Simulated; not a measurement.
# BeBH (singlet): from Hartree-Fock to the top rungs at angle B1–Be2–H3 = 103.1°, cc-pVDZ, part 2 of 2

Gaussian basis; cc-pVDZ, core rule «outside noble gas», up to 2 orbitals frozen. The steps go on from the part before.

**8. CCSDT(Q) on UHF**

in.yaml

```yaml
crystal:
  periodic: [false, false, false]
  atoms:
    - {symbol: B, position_ang: [0.570446, 0.000000, 0.820344]}
    - {symbol: Be, position_ang: [-0.699582, 0.000000, -0.779162]}
    - {symbol: H, position_ang: [0.136582, 0.000000, -1.832249]}
basis:
  gaussian: {orbitals: cc-pVDZ}
magnetization: {spin_polarized: true, initial_magnetization: 0}
correlation: {method: ccsdt_q, electrons: outside_noble_gas}
```

Command:

```
dft run in.yaml --threads 1 --pin off --events-out ev --progress --plain --max-ram 2393MiB
```

The log of the run (excerpt; [...] marks lines left out):

```text
Functional definition: HF
  name "HF"
  cite "Fock, Z. Phys. 61, 126 (1930) doi:10.1007/BF01340294"
  parent pbe
[...]
605 factors; integrals over basis functions are off by at most 2.2e-7 eV
[...]
mean field -1080.50586102 eV, -39.7078579993 hartree, gradient 9.6e-6 eV, S^2 0.828737; 24 other end points of the search recorded, 0 dependent functions left out
determinant -1080.50586102 eV, -39.7078579993 hartree, with singles and doubles -1083.61300081 eV, -39.8220432806 hartree
determinant -1080.50138172 eV, -39.7076933881 hartree, with singles and doubles -1083.62250819 eV, -39.8223926701 hartree
determinant -1080.49997614 eV, -39.7076417340 hartree, with singles and doubles -1083.60406954 eV, -39.8217150623 hartree
determinant -1080.10520531 eV, -39.6931341736 hartree, with singles and doubles -1083.15129721 eV, -39.8050759863 hartree
[...]
determinant -1080.50138172 eV, -39.7076933881 hartree, with singles and doubles -1083.69783646 eV, -39.8251609330 hartree
determinant -1080.49997614 eV, -39.7076417340 hartree, with singles and doubles -1083.69541838 eV, -39.8250720704 hartree
determinant -1080.10520531 eV, -39.6931341736 hartree, with singles and doubles -1083.17835083 eV, -39.8060701885 hartree
determinant -1080.06962146 eV, -39.6918264913 hartree, with singles and doubles -1083.71501472 eV, -39.8257922224 hartree
2 core orbitals not correlated: weight in the atoms' cores, before any rotation towards them, 1.000 or more for the frozen orbitals, at most 0.000 for the correlated occupied ones
reference -1080.50586102 eV, -39.7078579993 hartree; 3, 3 occupied and 28, 28 virtual orbitals, 605 factors
second order -2.11108288 eV of doubles, -0.00000000 eV of singles
cycle   1  -2.66622526 eV  change   -5.6e-1 eV  update   8.1e-2
[...]
cycle   8  -3.35550296 eV  change    2.7e-7 eV  update   1.2e-7
perturbative correction -0.01405994 eV, -0.0005166932 hartree
Total energy: -1083.87542392 eV, -39.8316871518 hartree
```

Run time: 8 s. Hardware: 1 thread of AMD EPYC 9B45, shared host.

From the report: ⟨S²⟩ of the determinant 0.829 (pure singlet: 0.00); correlation -3.3696 eV; T1 0.199; largest double amplitude 0.15. The determinant is far from a pure spin state, so its energy mixes those of several spin states (harmless only where they are near-degenerate, as at dissociation).

**9. CCSDTQ on RHF**

Edit in.yaml of step 8 so:

```diff
@@ -8,3 +8,3 @@
   gaussian: {orbitals: cc-pVDZ}
-magnetization: {spin_polarized: true, initial_magnetization: 0}
-correlation: {method: ccsdt_q, electrons: outside_noble_gas}
+magnetization: {spin_polarized: false}
+correlation: {method: ccsdtq, electrons: outside_noble_gas}
```

Same command.

The log of the run (excerpt; [...] marks lines left out):

```text
Functional definition: HF
  name "HF"
  cite "Fock, Z. Phys. 61, 126 (1930) doi:10.1007/BF01340294"
  parent pbe
[...]
605 factors; integrals over basis functions are off by at most 2.2e-7 eV
[...]
mean field -1080.06962146 eV, -39.6918264913 hartree, gradient 7.8e-7 eV, S^2 0.000000; 5 other end points of the search recorded, 0 dependent functions left out; unrestricted orbitals would lower it
determinant -1080.06962146 eV, -39.6918264913 hartree, with singles and doubles -1083.71478281 eV, -39.8257837000 hartree
determinant -1077.43549861 eV, -39.5950242618 hartree, with singles and doubles -1081.23628131 eV, -39.7347004498 hartree
determinant -1076.96634742 eV, -39.5777832737 hartree, with singles and doubles -1080.87230918 eV, -39.7213247209 hartree
2 core orbitals not correlated: weight in the atoms' cores, before any rotation towards them, 1.000 or more for the frozen orbitals, at most 0.000 for the correlated occupied ones
reference -1080.06962146 eV, -39.6918264913 hartree; 3, 3 occupied and 28, 28 virtual orbitals, 605 factors
second order -2.58061590 eV of doubles, -0.00000000 eV of singles
cycle   1  -3.21462344 eV  change   -6.3e-1 eV  update   9.3e-2
[...]
cycle  26  -3.80729954 eV  change   -5.7e-7 eV  update   6.2e-7
Total energy: -1083.87692100 eV, -39.8317421687 hartree
```

Run time: 12 s. Hardware: 1 thread of AMD EPYC 9B45, shared host.

From the report: correlation -3.8073 eV; T1 0.053; largest double amplitude 0.17.

**10. CASSCF and MRCISD+Q, 2 electrons in 2 orbitals**

Edit in.yaml of step 9 so:

```diff
@@ -8,3 +8,2 @@
   gaussian: {orbitals: cc-pVDZ}
-magnetization: {spin_polarized: false}
-correlation: {method: ccsdtq, electrons: outside_noble_gas}
+correlation: {method: fic_mrcisd_q, electrons: outside_noble_gas, active_space: {window: {electrons: 2, orbitals: 2}}}
```

The command is unchanged.

The log of the run (excerpt; [...] marks lines left out):

```text
Functional definition: HF
  name "HF"
  cite "Fock, Z. Phys. 61, 126 (1930) doi:10.1007/BF01340294"
  parent pbe
[...]
305 factors; integrals over basis functions are off by at most 1.1e-3 eV
[...]
mean field -1080.06958262 eV, -39.6918250637 hartree, gradient 2.3e-6 eV, S^2 0.000000; 4 other end points of the search recorded, 0 dependent functions left out; unrestricted orbitals would lower it
reference -1080.06958262 eV, -39.6918250637 hartree; 5, 5 occupied and 28, 28 virtual orbitals, 305 factors
state -1080.69715962 eV, -39.7148880932 hartree
contracted CI cycle   1: correlation 0.00000000 eV, 0.0000000000 hartree, residual 1.09e1 eV
contracted CI cycle   2: correlation -2.75642883 eV, -0.1012968911 hartree, residual 2.22e0 eV
contracted CI cycle   3: correlation -2.89698036 eV, -0.1064620644 hartree, residual 8.53e-1 eV
[...]
contracted CI cycle   8: correlation -2.92981506 eV, -0.1076687175 hartree, residual 3.79e-2 eV
contracted CI cycle   9: correlation -2.92985977 eV, -0.1076703604 hartree, residual 2.00e-2 eV
contracted CI cycle  10: correlation -2.92987241 eV, -0.1076708251 hartree, residual 1.03e-2 eV
contracted CI cycle  11: correlation -2.92987557 eV, -0.1076709411 hartree, residual 4.16e-3 eV
contracted CI cycle  12: correlation -2.92987610 eV, -0.1076709609 hartree, residual 1.77e-3 eV
contracted CI cycle  13: correlation -2.92987621 eV, -0.1076709649 hartree, residual 8.69e-4 eV
contracted CI cycle  14: correlation -2.92987624 eV, -0.1076709659 hartree, residual 4.47e-4 eV
state -1080.61559629 eV, -39.7118906960 hartree; corrected -1083.87839993 eV, -39.8317965182 hartree
state -1080.69715962 eV, -39.7148880932 hartree; corrected -1083.91826465 eV, -39.8332615196 hartree
the orbitals are reached from a further start. From the first start the search ends at -1080.61536180 eV, -39.7118820789 hartree
Total energy: -1083.91826465 eV, -39.8332615196 hartree
```

Run time: 0.45 s. Hardware: 1 thread of AMD EPYC 9B45, shared host.

From the report: 4 determinants; active occupations 1.86, 0.14.

**11. CASSCF and NEVPT2, 2 electrons in 2 orbitals**

Edit in.yaml of step 10 so:

```diff
@@ -8,2 +8,2 @@
   gaussian: {orbitals: cc-pVDZ}
-correlation: {method: fic_mrcisd_q, electrons: outside_noble_gas, active_space: {window: {electrons: 2, orbitals: 2}}}
+correlation: {method: sc_nevpt2, electrons: outside_noble_gas, active_space: {window: {electrons: 2, orbitals: 2}}}
```

Same command.

The log of the run (excerpt; [...] marks lines left out):

```text
Functional definition: HF
  name "HF"
  cite "Fock, Z. Phys. 61, 126 (1930) doi:10.1007/BF01340294"
  parent pbe
[...]
305 factors; integrals over basis functions are off by at most 1.1e-3 eV
[...]
mean field -1080.06958262 eV, -39.6918250637 hartree, gradient 2.3e-6 eV, S^2 0.000000; 4 other end points of the search recorded, 0 dependent functions left out; unrestricted orbitals would lower it
reference -1080.06958262 eV, -39.6918250637 hartree; 5, 5 occupied and 28, 28 virtual orbitals, 305 factors
state -1080.69715962 eV, -39.7148880932 hartree
state -1080.69715962 eV, -39.7148880932 hartree; corrected -1082.86546302 eV, -39.7945717736 hartree
state -1080.61559629 eV, -39.7118906960 hartree
state -1080.61559629 eV, -39.7118906960 hartree; corrected -1082.70110417 eV, -39.7885316971 hartree
state -1080.69715962 eV, -39.7148880932 hartree; corrected -1082.86546302 eV, -39.7945717736 hartree
the orbitals are reached from a further start. From the first start the search ends at -1080.61536180 eV, -39.7118820789 hartree
Total energy: -1082.86546302 eV, -39.7945717736 hartree
```

Run time: 0.27 s. Hardware: 1 thread of AMD EPYC 9B45, shared host.

From the report: 4 determinants; active occupations 1.86, 0.14.

**12. All levels against the top one**

The yardstick is RCCSDTQ, where the cluster series has nearly closed. Rows without a time come out of other runs: HF, MP2 and CCSD of CCSD(T), CCSDT of CCSDT(Q), CASSCF and MRCISD of the multireference runs.

Differences are taken before rounding.

```csv
method,energy from the lowest RHF (kcal/mol),from RCCSDTQ (kcal/mol),time
RHF,0.00,+87.80,
UHF,-10.06,+77.74,
RMP2,-59.51,+28.29,
UMP2,-58.74,+29.06,
CISD,-78.28,+9.52,0.21 s
RCCSD,-84.06,+3.74,
UCCSD,-83.65,+4.15,
RCCSD(T),-86.71,+1.09,0.24 s
UCCSD(T),-86.36,+1.44,2.1 s
BCCD(T),-86.68,+1.12,0.3 s
RCCSDT,-87.48,+0.32,
UCCSDT,-87.44,+0.36,
RCCSDT(Q),-87.74,+0.06,0.81 s
UCCSDT(Q),-87.76,+0.03,8 s
RCCSDTQ,-87.80,0,12 s
CASSCF pair,-14.47,+73.33,
NEVPT2 pair,-64.47,+23.32,0.27 s
MRCISD pair,-81.94,+5.86,
MRCISD+Q pair,-88.75,-0.95,0.45 s
```

Among the levels timed on like hardware and quicker than the yardstick, those that no quicker one beats, quickest first: CISD (0.21 s, +9.52 kcal/mol); RCCSD(T) (0.24 s, +1.09 kcal/mol); MRCISD+Q pair (0.45 s, -0.95 kcal/mol); RCCSDT(Q) (0.81 s, +0.06 kcal/mol); UCCSDT(Q) (8 s, +0.03 kcal/mol). Runs this short are mostly start-up, so their order is noise.

**13. Summary of results**

The summary covers parts 1 to 2.

| quantity | value |
| --- | --- |
| RCCSDTQ below the RHF energy | -3.8073 eV |
| RMP2 from RCCSDTQ | +28.29 kcal/mol |
| UMP2 from RCCSDTQ | +29.06 kcal/mol |
| RCCSD from RCCSDTQ | +3.74 kcal/mol |
| RCCSD(T) from RCCSDTQ | +1.09 kcal/mol |
| UCCSD(T) from RCCSDTQ | +1.44 kcal/mol |
| RCCSDT(Q) from RCCSDTQ | +0.06 kcal/mol |
| UCCSDT(Q) from RCCSDTQ | +0.03 kcal/mol |
| NEVPT2 pair from RCCSDTQ | +23.32 kcal/mol |
| MRCISD+Q pair from RCCSDTQ | -0.95 kcal/mol |
| levels within 1 kcal/mol (43 meV) | RCCSDT, UCCSDT, RCCSDT(Q), UCCSDT(Q), MRCISD+Q pair |
| T1 diagnostic | 0.040 |

What this shows: RCCSD(T) lands +1.09 kcal/mol from the yardstick (1.2 % of the correlation energy). Of the multireference levels listed MRCISD+Q pair comes nearest in total energy (-0.95 kcal/mol), which doesn't show that its space is the better one. These misses are within one basis, not against nature.
